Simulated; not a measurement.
# C₂H₅BS: one molecule under many settings, part 2 of 2

Gaussian basis; the settings change from run to run.

### 7 B3LYP5/cc-pVTZ-DK

Set apart from the defaults: unrestricted orbitals, coordinates scaled by 1.05, finite nuclei, a point charge of 2.00 e beside it.

in.yaml reads:

```yaml
crystal:
  periodic: [false, false, false]
  atoms:
    - {symbol: B, position_ang: [-0.356384, 2.160538, 0.269688]}
    - {symbol: S, position_ang: [0.047166, 0.567873, 1.105207]}
    - {symbol: C, position_ang: [0.105598, -0.676061, -0.254356]}
    - {symbol: C, position_ang: [0.378696, -2.020630, -0.022118]}
    - {symbol: H, position_ang: [-0.524009, 2.208771, -0.970364]}
    - {symbol: H, position_ang: [-0.448333, 3.161511, 1.013822]}
    - {symbol: H, position_ang: [-0.097265, -0.266246, -1.297647]}
    - {symbol: H, position_ang: [0.580354, -2.423623, 1.023305]}
    - {symbol: H, position_ang: [0.407102, -2.760747, -0.885389]}
basis:
  gaussian: {orbitals: cc-pVTZ-DK, nuclear_model: gaussian, point_charges: [{charge: 2.00, position_ang: [4.719, 0.265, 0.559]}]}
magnetization: {spin_polarized: true, initial_magnetization: 0}
hamiltonian: {xc: {name: B3LYP5}}
output: {forces: true}
```

Started as:

```bash
$ dft run in.yaml --threads 2 --pin off --events-out ev --progress --plain --max-ram 4352MiB
```

Log:

```text
Functional definition: B3LYP5
  name "B3LYP5"
  cite "Stephens, Devlin, Chabalowski & Frisch, J. Phys. Chem. 98, 11623 (1994) doi:10.1021/j100096a001"
  cite "Becke, Phys. Rev. A 38, 3098 (1988) doi:10.1103/PhysRevA.38.3098"
  cite "Lee, Yang & Parr, Phys. Rev. B 37, 785 (1988) doi:10.1103/PhysRevB.37.785"
  cite "Vosko, Wilk & Nusair, Can. J. Phys. 58, 1200 (1980) doi:10.1139/p80-159"
  parameter a0 = 0.2
  parameter ax = 0.72
  parameter ac = 0.81
  exchange = (1 - a0 - ax)*slater_x + ax*b88_x + a0*exact_x
  correlation = (1 - ac)*vwn5_c + ac*lyp_c
1129 factors; their error is unknown
mean field evaluation 1: about -13690.2237 eV, gradient 3.3e1 eV
mean field evaluation 2: about -13686.0211 eV, gradient 4.2e1 eV
mean field evaluation 4: about -13695.7734 eV, gradient 2.5e0 eV
mean field evaluation 8: about -13695.8152 eV, gradient 8.9e-2 eV
mean field evaluation 16: about -13695.8105 eV, gradient 3.2e-5 eV
mean field -13695.81050944 eV, -503.3117528682 hartree, gradient 3.2e-5 eV, S^2 0.000000; 0 other end points of the search recorded, 0 dependent functions left out
the calculation of the forces begins
reference -13695.81076260 eV, -503.3117621716 hartree; 19, 19 occupied and 175, 175 virtual orbitals, 1129 factors
Total energy: -13695.81076260 eV, -503.3117621716 hartree
Relativity: scalar
Atom 0 at    -0.356384     2.160538     0.269688 Å, force    -0.198441     0.266042    -0.120048 eV/Å
Atom 1 at     0.047166     0.567873     1.105207 Å, force     0.052133     0.200791    -1.291135 eV/Å
Atom 2 at     0.105598    -0.676061    -0.254356 Å, force     0.504343    -1.716944    -0.305240 eV/Å
Atom 3 at     0.378696    -2.020630    -0.022118 Å, force    -0.013080     1.538051    -0.244223 eV/Å
Atom 4 at    -0.524009     2.208771    -0.970364 Å, force     0.230881    -0.124025     1.404132 eV/Å
Atom 5 at    -0.448333     3.161511     1.013822 Å, force     0.179257    -1.204607    -0.797613 eV/Å
Atom 6 at    -0.097265    -0.266246    -1.297647 Å, force     0.171968    -0.641012     1.562980 eV/Å
Atom 7 at     0.580354    -2.423623     1.023305 Å, force    -0.438879     0.581168    -1.508554 eV/Å
Atom 8 at     0.407102    -2.760747    -0.885389 Å, force    -0.148816     1.116006     1.271172 eV/Å
Dipole moment:    -0.413544    -0.122766    -0.232949 e Å
```

Run time: 5.5 s. Hardware: 2 threads of AMD EPYC 7B13, shared host; peak memory 0.5 GiB.

Largest force 1.815 eV/Å, dipole 2.35 D, ⟨S²⟩ 0.000.

### 8 wPBEh/6-31G*

in.yaml reads:

```yaml
crystal:
  periodic: [false, false, false]
  atoms:
    - {symbol: B, position_ang: [-0.339413, 2.057655, 0.256846]}
    - {symbol: S, position_ang: [0.044920, 0.540832, 1.052578]}
    - {symbol: C, position_ang: [0.100569, -0.643867, -0.242244]}
    - {symbol: C, position_ang: [0.360663, -1.924410, -0.021064]}
    - {symbol: H, position_ang: [-0.499056, 2.103591, -0.924156]}
    - {symbol: H, position_ang: [-0.426984, 3.010962, 0.965545]}
    - {symbol: H, position_ang: [-0.092633, -0.253567, -1.235854]}
    - {symbol: H, position_ang: [0.552718, -2.308212, 0.974576]}
    - {symbol: H, position_ang: [0.387716, -2.629283, -0.843227]}
basis:
  gaussian: {orbitals: "6-31G*"}
hamiltonian: {xc: {name: wPBEh}}
output: {forces: true}
```

Launched as before.

Log:

```text
Functional definition: wPBEh
  name "wPBEh"
  cite "Heyd, Scuseria & Ernzerhof, J. Chem. Phys. 118, 8207 (2003) doi:10.1063/1.1564060"
  cite "Krukau, Vydrov, Izmaylov & Scuseria, J. Chem. Phys. 125, 224106 (2006) doi:10.1063/1.2404663"
  cite "Heyd & Scuseria, J. Chem. Phys. 120, 7274 (2004) doi:10.1063/1.1668634"
  cite "Ernzerhof & Perdew, J. Chem. Phys. 109, 3313 (1998) doi:10.1063/1.476928"
  cite "Perdew, Burke & Ernzerhof, Phys. Rev. Lett. 77, 3865 (1996) doi:10.1103/PhysRevLett.77.3865"
  parent pbe
  parameter a = 0.25
  parameter omega = 0.11/bohr
  exchange = wpbe_x - a*pbe_x_sr(omega) + a*exact_x_sr(omega)
  correlation = pbe_c
756 factors; integrals over basis functions are off by at most 1.3e-3 eV
97 factors; integrals over basis functions are off by at most 3.2e-7 eV
mean field evaluation 1: about -13655.7442 eV, gradient 3.7e1 eV
mean field evaluation 2: about -13654.7440 eV, gradient 4.1e1 eV
mean field evaluation 4: about -13659.1985 eV, gradient 2.7e0 eV
mean field evaluation 8: about -13659.4727 eV, gradient 1.7e-1 eV
mean field evaluation 16: about -13659.4728 eV, gradient 1.0e-5 eV
mean field -13659.47277929 eV, -501.9763659157 hartree, gradient 1.1e-5 eV, S^2 0.000000; 0 other end points of the search recorded, 0 dependent functions left out
the calculation of the forces begins
reference -13659.47280605 eV, -501.9763668990 hartree; 19, 19 occupied and 55, 55 virtual orbitals, 756 factors
Total energy: -13659.47280605 eV, -501.9763668990 hartree
Atom 0 at    -0.339413     2.057655     0.256846 Å, force    -0.042961     0.183470    -0.053708 eV/Å
Atom 1 at     0.044920     0.540832     1.052578 Å, force     0.042972     0.010734     0.351513 eV/Å
Atom 2 at     0.100569    -0.643867    -0.242244 Å, force    -0.038985     0.078155    -0.201715 eV/Å
Atom 3 at     0.360663    -1.924410    -0.021064 Å, force     0.046253    -0.234805     0.031161 eV/Å
Atom 4 at    -0.499056     2.103591    -0.924156 Å, force    -0.010153     0.017865    -0.064378 eV/Å
Atom 5 at    -0.426984     3.010962     0.965545 Å, force    -0.008286     0.056946     0.013443 eV/Å
Atom 6 at    -0.092633    -0.253567    -1.235854 Å, force    -0.014773     0.017345    -0.089936 eV/Å
Atom 7 at     0.552718    -2.308212     0.974576 Å, force     0.019481    -0.059481     0.065938 eV/Å
Atom 8 at     0.387716    -2.629283    -0.843227 Å, force     0.006452    -0.070229    -0.052317 eV/Å
Dipole moment:     0.016863    -0.217043    -0.184579 e Å
```

It took 1.6 s on 2 threads of AMD EPYC 7B13, shared host.

Largest force 0.354 eV/Å, dipole 1.37 D.

### 9 BHLYP/6-31++G**

This run has a grid of angular degree 47.

in.yaml, as its differences from that of step 8:

```diff
@@ -13,4 +13,4 @@
 basis:
-  gaussian: {orbitals: "6-31G*"}
-hamiltonian: {xc: {name: wPBEh}}
+  gaussian: {orbitals: "6-31++G**", final_grid: {core_spheres: 20, valence_spheres: 16, degree: 47}}
+hamiltonian: {xc: {name: BHLYP}}
 output: {forces: true}
```

Launched as before.

Log:

```text
Functional definition: BHLYP
  name "BHLYP"
  cite "Becke, J. Chem. Phys. 98, 1372 (1993) doi:10.1063/1.464304"
  cite "Becke, Phys. Rev. A 38, 3098 (1988) doi:10.1103/PhysRevA.38.3098"
  cite "Lee, Yang & Parr, Phys. Rev. B 37, 785 (1988) doi:10.1103/PhysRevB.37.785"
  parameter a = 0.5
  exchange = (1 - a)*b88_x + a*exact_x
  correlation = lyp_c
988 factors; integrals over basis functions are off by at most 1.3e-3 eV
mean field evaluation 1: about -13659.9949 eV, gradient 4.1e1 eV
mean field evaluation 2: about -13661.3291 eV, gradient 3.4e1 eV
mean field evaluation 4: about -13664.3387 eV, gradient 1.4e0 eV
mean field evaluation 8: about -13664.7489 eV, gradient 2.1e-1 eV
mean field evaluation 16: about -13664.7491 eV, gradient 2.3e-5 eV
mean field -13664.74911503 eV, -502.1702676779 hartree, gradient 2.3e-5 eV, S^2 0.000000; 0 other end points of the search recorded, 0 dependent functions left out
the calculation of the forces begins
reference -13664.74933910 eV, -502.1702759120 hartree; 19, 19 occupied and 91, 91 virtual orbitals, 988 factors
Total energy: -13664.74933910 eV, -502.1702759120 hartree
Atom 0 at    -0.339413     2.057655     0.256846 Å, force    -0.098519     0.407024    -0.158392 eV/Å
Atom 1 at     0.044920     0.540832     1.052578 Å, force     0.040628     0.022574     0.348095 eV/Å
Atom 2 at     0.100569    -0.643867    -0.242244 Å, force    -0.008781    -0.201216    -0.368700 eV/Å
Atom 3 at     0.360663    -1.924410    -0.021064 Å, force     0.019519    -0.136796    -0.039134 eV/Å
Atom 4 at    -0.499056     2.103591    -0.924156 Å, force     0.028191     0.016329     0.233030 eV/Å
Atom 5 at    -0.426984     3.010962     0.965545 Å, force     0.010822    -0.173297    -0.174572 eV/Å
Atom 6 at    -0.092633    -0.253567    -1.235854 Å, force     0.049382    -0.141409     0.195554 eV/Å
Atom 7 at     0.552718    -2.308212     0.974576 Å, force    -0.037367     0.065082    -0.212291 eV/Å
Atom 8 at     0.387716    -2.629283    -0.843227 Å, force    -0.003876     0.141709     0.176411 eV/Å
Dipole moment:     0.006713    -0.168383    -0.192529 e Å
```

Wall time 3.3 s (2 threads of AMD EPYC 7B13, shared host).

Largest force 0.448 eV/Å, dipole 1.23 D.

### 10 All runs side by side

```
              level  charge  multiplicity               geometry  functions  energy (eV)   time
       CCSD/cc-pVDZ       0             1                relaxed         85   -13643.533  7.5 s
        CCSDT/6-31G       0             1                 shaken         50   -13622.248   38 s
     RPBE/def2-SVPD       0             1                relaxed        127   -13661.968  1.1 s
   B2GP-PLYP/STO-3G       0             1  relaxed, point charge         29   -13500.827  0.6 s
PBE-QIDH/def2-TZVPD       0             1                relaxed        202   -13657.697   14 s
  B3LYP5/cc-pVTZ-DK       0             1   scaled, point charge        194   -13695.811  5.5 s
       wPBEh/6-31G*       0             1                relaxed         74   -13659.473  1.6 s
    BHLYP/6-31++G**       0             1                relaxed        110   -13664.749  3.3 s
```

### 11 What came out

What follows sums up all 2 parts.

```
                                         quantity                    value
                                             runs                        8
                                         quickest  B2GP-PLYP/STO-3G, 0.6 s
                                          slowest        CCSDT/6-31G, 38 s
spread of total energies, same state and geometry                  21.2 eV
                  dipole, same state and geometry           1.23 to 1.37 D
```

In words: Run time spans a factor of 63, from B2GP-PLYP/STO-3G to CCSDT/6-31G. The jobs differ in tasks and options as well as level. At the PBE0-D4/def2-TZVP geometry and in the same state, runs without warnings or point charges leave forces up to 0.45 eV/Å (BHLYP/6-31++G**). At that geometry and state the dipole changes by 12 % between the lowest and highest value.
